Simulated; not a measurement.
# MgO: a trial structure relaxed, part 3 of 3

Where does MgO go from the start given, structure listed in a database for this formula (R-3m, No. 166)?

DFT r2SCAN, scalar-relativistic, plane waves, PAW.

**4. The relaxation**

input.yaml reads:

```yaml
crystal:
  lattice:
    - [1.4803302893, 0.854669091, 19.7466470048]
    - [-1.4803302893, 0.854669091, 19.7466470048]
    - [0.0, -1.7093381821, 19.7466470048]
  atoms:
    - { symbol: Mg, position: [0.3756358309, 0.3756358309, 0.3756358309] }
    - { symbol: Mg, position: [0.6243641691, 0.6243641691, 0.6243641691] }
    - { symbol: Mg, position: [0.7923025595, 0.7923025595, 0.7923025595] }
    - { symbol: Mg, position: [0.2076974405, 0.2076974405, 0.2076974405] }
    - { symbol: Mg, position: [0.9153904453, 0.9153904453, 0.9153904453] }
    - { symbol: Mg, position: [0.0846095547, 0.0846095547, 0.0846095547] }
    - { symbol: Mg, position: [0.5, 0.5, 0.5] }
    - { symbol: Mg, position: [0.0, 0.0, 0.0] }
    - { symbol: O, position: [0.1461520257, 0.1461520257, 0.1461520257] }
    - { symbol: O, position: [0.8538479743, 0.8538479743, 0.8538479743] }
    - { symbol: O, position: [0.438457753, 0.438457753, 0.438457753] }
    - { symbol: O, position: [0.561542247, 0.561542247, 0.561542247] }
    - { symbol: O, position: [0.3128768227, 0.3128768227, 0.3128768227] }
    - { symbol: O, position: [0.6871231773, 0.6871231773, 0.6871231773] }
    - { symbol: O, position: [0.2691801645, 0.2691801645, 0.2691801645] }
    - { symbol: O, position: [0.7308198355, 0.7308198355, 0.7308198355] }
basis:
  ecutwfc: 500
kpoints:
  mp_grid: { grid: [12, 12, 12] }
hamiltonian:
  xc: r2scan
scf:
  occupations: { method: gaussian, width: 0.02 }
output:
  forces: true
  stress: true
  eigenvalues: true
relax:
  adjacent_minimum: "off"
  f_tol: 0.01
  max_steps: 80
  cell: { stress_tol: 0.05 }
```

Started as:

```console
$ dft run input.yaml --threads 1 --pin off --max-ram 3072MiB --backend cpu --events-out ev --progress --plain --runs-dir out
```

Standard output:

```text
Warning: RAYON_NUM_THREADS=1 ignored (pool sized by the plan → 1); use --threads N
basis.fft_grid_basis auto: the FFT boxes are laid along the combinations [[1, 0, -1], [0, 1, -1], [0, 0, 1]] of the cell's own vectors, 2.961, 2.961 and 19.820 Å long. The dense box has 24×24×150 points. Along the cell's own vectors, as sized, it would have 150×150×150, 39.06 times as many. Of the 12 symmetry operations that the crystal satisfies within crystal.symmetry.tolerance (time reversal apart; of a slab, those that keep its plane) the dense box along the cell's own vectors carries 12, and the one as laid loses 8 of those. basis.fft_grid_basis: typed keeps the cell's own vectors: state it where this run's energies or levels are differenced outside the engine with another run's, or held beside a run that keeps those vectors.
Engine: dft, x86_64-unknown-linux-gnu
Pseudopotentials: kind: paw
Pseudopotential: Mg, paw, valence charge 10, recommended cutoff 500 eV (meta_gga), Mg.paw
Pseudopotential: O, paw, valence charge 6, recommended cutoff 500 eV (meta_gga), O.paw
Functional definition: r2SCAN
  parameter k0 = 0.174
  parameter k1 = 0.065
  parameter a1 = 4.9479
  exchange = r2scan_x(k0 = k0, k1 = k1, a1 = a1)
  correlation = r2scan_c
Crystal: 16 atoms, lattice volume = 149.900 Å³
Basis set: ecut = 500 eV, 3895 PW (Γ), FFT grids on a1−a3, a2−a3, a3, exchange–correlation on 96×96×600 points (64 copies of the dense FFT grid, shifted against one another)
Bands: 80, of which v1, the nominal top of the filled ones, is band 64 counted from 1 (63 counted from 0)
Symmetry: 12 space group operations
Space group: R-3m (ITA 166), of the structure as read, at distance tolerance 5.3e-5 Å
k-points: 189 of 1728
Non-local potential: Mg, projectors of the file, l = 0: 3, l = 1: 2, l = 2: 1
Non-local potential: O, projectors of the file, l = 0: 2, l = 1: 2, l = 2: 1
PAW form: soft (Blöchl's): semilocal exchange-correlation on the pseudo side does not see the compensation charge
PAW frozen core: Mg, regenerated for the run's functional (the file was generated under x = pbe(κ = 0.804, μ = 0.2195149727645171), c = pbe(β = 0.06672455060314922))
PAW frozen core: O, regenerated for the run's functional (the file was generated under x = pbe(κ = 0.804, μ = 0.2195149727645171), c = pbe(β = 0.06672455060314922))
PAW one-centre angular grid: Mg, 302 points (default); XC on 224 Gauss nodes
PAW one-centre angular grid: O, 302 points (default); XC on 160 Gauss nodes
Initial density: superposition of atomic densities (neutral atoms: chi_scale 0, normalization atom), corrected by the library's trained network
Initial wavefunctions: pseudopotential atomic-orbital guess
Functional: x = r2scan, c = r2scan; τ floored in thin density (d = 2e-4 eV/Å³)
SCF iter   1: F=—  HF=-19984.940916 eV  |F-HF|=—  |Δ(HF+E_count)|=         —  Δρ=9.93e-3  dr2=9.54e-2  dr2_τ=5.69e-1  ethr=1.77e-3  ⟨swp⟩=6.1  Hψ=59096  notcnv=0  defer=610
preconditioner: auto → Resta (q_TF=auto, 2.657 Å⁻¹)  ε∞=3.0  [insulator: Δε(μ)=4.995 eV  Ē_g=17.115 eV  σ=0.020 eV  W_gap=1.00  n_scr=52 (ndim 8)  ℏωp=24.3 eV  f_vac=0.000  D(μ)=0.00/eV (n_scr^D=0)  ε∞_Penn≈3.0]
SCF iter   2: F=—  HF=-19985.621555 eV  |F-HF|=—  |Δ(HF+E_count)|=   6.81e-1  Δρ=5.45e-3  dr2=3.26e-2  dr2_τ=1.40e-3  ethr=7.45e-5  ⟨swp⟩=3.0  Hψ=30616  notcnv=0  defer=1940
SCF iter   3: F=—  HF=-19985.619137 eV  |F-HF|=—  |Δ(HF+E_count)|=   2.42e-3  Δρ=2.01e-3  dr2=2.44e-3  dr2_τ=4.74e-4  ethr=2.55e-5  ⟨swp⟩=2.4  Hψ=19528  notcnv=0  defer=1940
SCF iter   4: F=—  HF=-19985.618947 eV  |F-HF|=—  |Δ(HF+E_count)|=   1.90e-4  Δρ=5.92e-4  dr2=5.92e-4  dr2_τ=9.30e-5  ethr=1.90e-6  ⟨swp⟩=2.0  Hψ=20301  notcnv=0  defer=1940
SCF iter   5: F=—  HF=-19985.618828 eV  |F-HF|=—  |Δ(HF+E_count)|=   1.19e-4  Δρ=1.19e-4  dr2=1.35e-5  dr2_τ=1.62e-6  ethr=4.63e-7  ⟨swp⟩=2.0  Hψ=18923  notcnv=0  defer=1940
SCF iter   6: F=—  HF=-19985.618715 eV  |F-HF|=—  |Δ(HF+E_count)|=   1.13e-4  Δρ=3.09e-5  dr2=1.03e-6  dr2_τ=1.55e-7  ethr=1.05e-8  ⟨swp⟩=2.0  Hψ=20896  notcnv=0  defer=1940
SCF iter   7: F=—  HF=-19985.618715 eV  |F-HF|=—  |Δ(HF+E_count)|=   1.29e-7  Δρ=1.04e-5  dr2=1.21e-7  dr2_τ=1.29e-8  ethr=8.03e-10  ⟨swp⟩=2.0  Hψ=19114  notcnv=0  defer=1940
SCF iter   8: F=-19985.618715 eV  HF=-19985.618715 eV  |F-HF|=3.32e-9  |Δ(HF+E_count)|=   1.10e-8  Δρ=2.71e-6  dr2=9.94e-9  dr2_τ=7.00e-10  ethr=7.81e-11  ⟨swp⟩=11.9  Hψ=72532  notcnv=0
SCF 1 converged in 8 iterations: F = -19985.618715 eV  dr2 = 9.94e-9
relax step   1: F+E_penalty+E_count = -19985.61871515 eV  Δ(F+E_penalty+E_count) = +0.000e0 eV  max|allowed force component| = 1.802e-3 eV/Å  Δτ_max = 0.0000 Å  P = +0.022 GPa  Ω = 149.900 Å³  (8 SCF iters, dr2 threshold 1.00e-7 eV, accepted)
Initial density: handed on by an earlier stage of this run
Initial wavefunctions: pseudopotential atomic-orbital guess (no wavefunctions were taken with the density)
iter 1 solved again at ethr=1.07e-8 eV; its pass at ethr=3.10e-3 eV (dr2=1.37e-5 eV) is discarded
SCF iter   1: F=—  HF=-19985.618832 eV  |F-HF|=—  |Δ(HF+E_count)|=         —  Δρ=2.68e-6  dr2=9.54e-9  dr2_τ=6.83e-10  ethr=1.07e-8  ⟨swp⟩=4.9  Hψ=106396  notcnv=0  defer=3
preconditioner: auto → Resta (q_TF=auto, 2.657 Å⁻¹)  ε∞=3.0  [insulator: Δε(μ)=4.988 eV  Ē_g=17.031 eV  σ=0.020 eV  W_gap=1.00  n_scr=52 (ndim 8)  ℏωp=24.3 eV  f_vac=0.000  D(μ)=0.00/eV (n_scr^D=0)  ε∞_Penn≈3.0]
SCF iter   2: F=—  HF=-19985.618715 eV  |F-HF|=—  |Δ(HF+E_count)|=   1.17e-4  Δρ=1.16e-6  dr2=1.32e-9  dr2_τ=2.64e-10  ethr=7.46e-12  ⟨swp⟩=2.5  Hψ=27717  notcnv=0  defer=1
SCF iter   3: F=—  HF=-19985.618715 eV  |F-HF|=—  |Δ(HF+E_count)|=  8.15e-10  Δρ=5.75e-7  dr2=3.65e-10  dr2_τ=3.08e-11  ethr=1.03e-12  ⟨swp⟩=2.0  Hψ=16281  notcnv=0  defer=1
SCF iter   4: F=-19985.618715 eV  HF=-19985.618715 eV  |F-HF|=7.28e-12  |Δ(HF+E_count)|=  2.47e-10  Δρ=8.40e-8  dr2=7.89e-12  dr2_τ=1.16e-12  ethr=1.00e-12  ⟨swp⟩=6.1  Hψ=54853  notcnv=0
SCF 2 converged in 4 iterations: F = -19985.618715 eV  dr2 = 7.89e-12
relax step   2: F+E_penalty+E_count = -19985.61871516 eV  Δ(F+E_penalty+E_count) = -4.318e-9 eV  max|allowed force component| = 1.784e-3 eV/Å  Δτ_max = 0.0000 Å  P = +0.022 GPa  Ω = 149.900 Å³  stress off target by 2.23e-2 GPa  SCF on the basis re-selected at this cell (its energy is not comparable with the rows above)  (4 SCF iters)
basis re-selected at this cell: Δ(F+E_penalty+E_count) = -4.318e-9 eV, ΔP = -0.000 GPa vs the last step (what re-selecting the basis moved, of the pressure what is left beyond the Pulay correction that the steps carried, after the strain that the cell walked since its last selection, with what the two solves' SCF thresholds leave and, on support functions, any second-order correction that the steps lacked; it is no measure of the basis error at this ecutwfc). This SCF's stress stands 2.23e-2 GPa from its target on what of the cell is left free (relax.cell.stress_tol is 5.00e-2 GPa) and its largest allowed force component is 1.78e-3 eV/Å (relax.f_tol is 1.00e-2 eV/Å): within both
SCF converged after 4 iterations
Free energy (F): -19985.618715 eV
Harris-Foulkes:  -19985.618715 eV  (|F-HF|=7.28e-12)
Internal energy: -19985.618715 eV  (E = F + TS)
E sigma→0 (E₀):  -19985.618715 eV
Fermi energy:    10.326202 eV
--- Per-component energies (eV) ---
  E_band       = -2499.966107
  E_kinetic    = 2053.236558
  E_local      = -12914.767556  (includes V_loc(G=0)·N_el)
  E_nonlocal   = 1140.431530
  E_hartree    = 4486.333776
  E_xc         = -825.910446
  E_vxc        = -1192.069223  (∫ρ·V_xc dr)
  E_paw        = -3648.024285  (= ΣΔE_a)
  E_vpaw       = -636.611375  (= ΣTr[D̂ρ^β])
  E_aug_tail   = 0.008220  (compensation charges beyond the density's cutoff)
  E_vtau       = 77.138221  (kinetic-family band-sum trace: ∫τ·v_τ [+ j·A + Jᵃ·Aᵃ] dr)
  E_ewald      = -10276.461321
  E_core_change = -0.465193  (= ΣΔE_core)
  E_smearing   = -0.000000  (= −TS)
  E_closure    = -0.000000  (closes the sum)
  Σ components = -19985.618715   (vs F -19985.618715, Δ=0.00e0)
--- Forces (eV/Å), atoms counted from 1 ---
  atom   1  Mg    -0.00000000    -0.00000000     0.00120773
  atom   2  Mg     0.00000000     0.00000000    -0.00120773
  atom   3  Mg     0.00000000    -0.00000000     0.00134467
  atom   4  Mg    -0.00000000     0.00000000    -0.00134467
  atom   5  Mg     0.00000000     0.00000000    -0.00152335
  atom   6  Mg    -0.00000000    -0.00000000     0.00152335
  atom   7  Mg     0.00000000     0.00000000    -0.00000000
  atom   8  Mg     0.00000000     0.00000000    -0.00000000
  atom   9  O     -0.00000000     0.00000000    -0.00065965
  atom  10  O      0.00000000    -0.00000000     0.00065965
  atom  11  O      0.00000000     0.00000000    -0.00178430
  atom  12  O     -0.00000000    -0.00000000     0.00178430
  atom  13  O      0.00000000    -0.00000000     0.00076726
  atom  14  O     -0.00000000     0.00000000    -0.00076726
  atom  15  O      0.00000000    -0.00000000     0.00156363
  atom  16  O     -0.00000000     0.00000000    -0.00156363
  max |Σ_I F_I| component: 4.63e-18 eV/Å
--- Stress (GPa, compression-positive) ---
        0.022338       0.000000       0.000000
        0.000000       0.022338       0.000000
        0.000000       0.000000       0.021733
  P = ⅓ Tr σ = 0.0221 GPa (0.221 kbar)
--- Band table (eV; the first three rows and the last of 189) ---
  k-point 0: bands = ["-67.7936", "-67.7936", "-67.0995", "-67.0801", "-67.0801", "-67.0632", "-67.0603", "-67.0573", "-32.8948", "-32.8948", "-32.8948", "-32.8948", "-32.8796", "-32.8787", "-32.2296", "-32.2255", "-32.2203", "-32.1984", "-32.1857", "-32.1857", "-32.1716", "-32.1668", "-32.1668", "-32.1668", "-32.1668", "-32.1502", "-32.1502", "-32.1496", "-32.1474", "-32.1474", "-32.1445", "-32.1445", "-10.4846", "-10.3160", "-10.3115", "-9.8914", "-9.8770", "-9.4068", "-9.3996", "-9.1780", "2.9880", "3.5753", "3.6121", "4.9793", "5.1787", "6.8584", "6.8586", "7.1357", "7.1357", "7.2281", "7.2281", "7.2297", "7.2297", "7.4526", "7.4526", "7.4633", "7.4633", "7.6988", "7.6988", "7.7031", "7.7031", "7.8104", "7.8104", "7.8219", "12.8201", "13.6380", "14.1475", "15.3206", "15.8099", "16.5768", "16.6288", "16.9464", "20.1326", "20.3206", "21.4654", "21.5458", "22.0223", "22.9356", "22.9761", "24.1326"]
  k-point 1: bands = ["-67.7932", "-67.7932", "-67.0991", "-67.0797", "-67.0797", "-67.0627", "-67.0599", "-67.0570", "-32.8991", "-32.8990", "-32.8958", "-32.8958", "-32.8787", "-32.8778", "-32.2275", "-32.2246", "-32.2190", "-32.1980", "-32.1903", "-32.1867", "-32.1746", "-32.1714", "-32.1688", "-32.1679", "-32.1679", "-32.1545", "-32.1526", "-32.1516", "-32.1486", "-32.1484", "-32.1478", "-32.1450", "-10.4185", "-10.2601", "-10.2419", "-9.8480", "-9.8192", "-9.3791", "-9.3567", "-9.1513", "3.0816", "3.6318", "3.6987", "4.9528", "5.1918", "6.5798", "6.6514", "6.9021", "6.9896", "7.0706", "7.0852", "7.1578", "7.1771", "7.1987", "7.2404", "7.3751", "7.4256", "7.4381", "7.5101", "7.5504", "7.6256", "7.6720", "7.7585", "7.8322", "13.2172", "13.9410", "14.4846", "15.5878", "16.1102", "16.8799", "16.9560", "17.2775", "19.9215", "20.1369", "21.2898", "21.4259", "21.8056", "22.6601", "22.9552", "23.9148"]
  k-point 2: bands = ["-67.7922", "-67.7922", "-67.0980", "-67.0786", "-67.0786", "-67.0614", "-67.0589", "-67.0562", "-32.9106", "-32.9105", "-32.8984", "-32.8984", "-32.8761", "-32.8754", "-32.2223", "-32.2216", "-32.2155", "-32.2026", "-32.1980", "-32.1895", "-32.1860", "-32.1835", "-32.1740", "-32.1708", "-32.1708", "-32.1648", "-32.1625", "-32.1566", "-32.1552", "-32.1509", "-32.1488", "-32.1466", "-10.2322", "-10.0908", "-10.0569", "-9.7178", "-9.6662", "-9.2905", "-9.2505", "-9.0786", "3.3467", "3.8162", "3.8999", "4.8279", "5.1439", "5.8454", "5.9271", "6.2923", "6.3595", "6.4389", "6.5662", "6.7079", "6.9151", "6.9511", "7.0052", "7.0823", "7.2110", "7.2756", "7.3287", "7.3479", "7.4659", "7.5527", "7.6199", "7.7857", "14.0864", "14.6090", "15.2777", "16.2074", "16.8308", "17.5771", "17.7548", "18.0946", "19.3993", "19.7417", "20.7328", "21.1213", "21.2704", "21.9131", "22.7350", "22.9591"]
  k-point 188: bands = ["-67.7936", "-67.7936", "-67.0995", "-67.0801", "-67.0801", "-67.0631", "-67.0603", "-67.0573", "-32.8948", "-32.8948", "-32.8948", "-32.8948", "-32.8796", "-32.8787", "-32.2295", "-32.2256", "-32.2202", "-32.1984", "-32.1857", "-32.1857", "-32.1716", "-32.1668", "-32.1668", "-32.1668", "-32.1668", "-32.1502", "-32.1502", "-32.1496", "-32.1474", "-32.1474", "-32.1445", "-32.1445", "-10.4564", "-10.4225", "-10.1256", "-10.1191", "-9.6420", "-9.6198", "-9.2634", "-9.2161", "3.0680", "3.2404", "4.1661", "4.3328", "5.9245", "6.0469", "7.1522", "7.1522", "7.1683", "7.1683", "7.3321", "7.3321", "7.3324", "7.3324", "7.5116", "7.5800", "7.5814", "7.5814", "7.5943", "7.5943", "7.7674", "7.7674", "7.7935", "7.7935", "12.8844", "13.4456", "14.4050", "15.0519", "16.1305", "16.2906", "16.7253", "16.9564", "20.1536", "20.3005", "21.4780", "21.5605", "21.9615", "22.8100", "23.2135", "24.0400"]
--- Relaxed structure (1 steps of the walk, 1 accepted, 1 SCFs on fresh bases) ---
  F+E_penalty+E_count = -19985.61871516 eV   max|allowed force component| = 1.784e-3 eV/Å   (the final SCF, on the basis selected at the relaxed cell)
  cell:  # Å, volume = 149.8999 Å³
    - [1.4803302893142238, 0.8546690910084559, 19.74664700480072]
    - [-1.4803302893142238, 0.8546690910084559, 19.74664700480072]
    - [0.0, -1.709338182066908, 19.746647004798557]
  atoms:
    - { symbol: Mg, position: [0.3756358309, 0.3756358309, 0.3756358308999999] }
    - { symbol: Mg, position: [0.6243641690999999, 0.6243641690999999, 0.6243641690999999] }
    - { symbol: Mg, position: [0.7923025595, 0.7923025595, 0.7923025595000001] }
    - { symbol: Mg, position: [0.2076974405, 0.2076974405, 0.2076974405] }
    - { symbol: Mg, position: [0.9153904452999999, 0.9153904452999999, 0.9153904452999998] }
    - { symbol: Mg, position: [0.08460955469999999, 0.08460955469999999, 0.08460955469999999] }
    - { symbol: Mg, position: [0.49999999999999994, 0.49999999999999994, 0.49999999999999994] }
    - { symbol: Mg, position: [0.0, 0.0, 0.0] }
    - { symbol: O, position: [0.1461520257, 0.1461520257, 0.1461520257] }
    - { symbol: O, position: [0.8538479742999999, 0.8538479742999999, 0.8538479742999997] }
    - { symbol: O, position: [0.43845775299999995, 0.43845775299999995, 0.43845775299999995] }
    - { symbol: O, position: [0.5615422469999999, 0.5615422469999999, 0.5615422469999999] }
    - { symbol: O, position: [0.3128768227, 0.3128768227, 0.31287682269999995] }
    - { symbol: O, position: [0.6871231773, 0.6871231773, 0.6871231772999999] }
    - { symbol: O, position: [0.2691801645, 0.2691801645, 0.26918016449999993] }
    - { symbol: O, position: [0.7308198355, 0.7308198355, 0.7308198355] }
```

It took 3.3 min on 1 thread of Intel Xeon 6975P-C (Granite Rapids), shared host; peak memory 2 GiB.

Relaxation path:

| step | E - E(step 1) (eV/cell) | largest force component (eV/Å) | pressure (GPa) | volume (Å³) |
| --- | --- | --- | --- | --- |
| 1 | 0.0000 | 0.0018 | 0.02 | 149.90 |
| 2 | 0.0000 | 0.0018 | 0.02 | 149.90 |

Step 1 is the start. Step 2 repeats the geometry before it on a plane-wave basis chosen anew for that cell, so its energy need not be comparable with the rows above.

|  | before | after | change |
| --- | --- | --- | --- |
| a (Å) | 19.820 | 19.820 | 0.0 % |
| b (Å) | 19.820 | 19.820 | 0.0 % |
| c (Å) | 19.820 | 19.820 | 0.0 % |
| volume (Å³/atom) | 9.37 | 9.37 | 0.0 % |
| shortest distance (Å) | 2.095 | 2.095 | 0.0 % |
| space group (0.01 Å) | R-3m | R-3m | same |

Forces and stress were held to the start's 12 operations: a distortion of lower symmetry was not tested.

**5. Results**

This closing draws on all 3 parts. Changes of volume or cell count from the first structure of part 1.

Formation energies count from the elements, computed with the same settings in runs not shown here.

| quantity | value |
| --- | --- |
| cell (conventional) | a = 2.961 Å, b = 2.961 Å, c = 59.240 Å, α = 90.00°, β = 90.00°, γ = 120.00° |
| space group | R-3m (No. 166) |
| volume | 9.37 Å³/atom |
| gap on the mesh | 4.99 eV |
| formation energy from the elements | -2.907 eV/atom |

In words: The space group stayed R-3m, and from the first guess the volume went from 9.70 to 9.37 Å³/atom. With -2.91 eV/atom it lies under the elements, which doesn't yet make it stable against other compounds of them.

The gaps are Kohn-Sham values of a semilocal functional, not quasiparticle or optical gaps. Such gaps usually fall short of the measured ones.
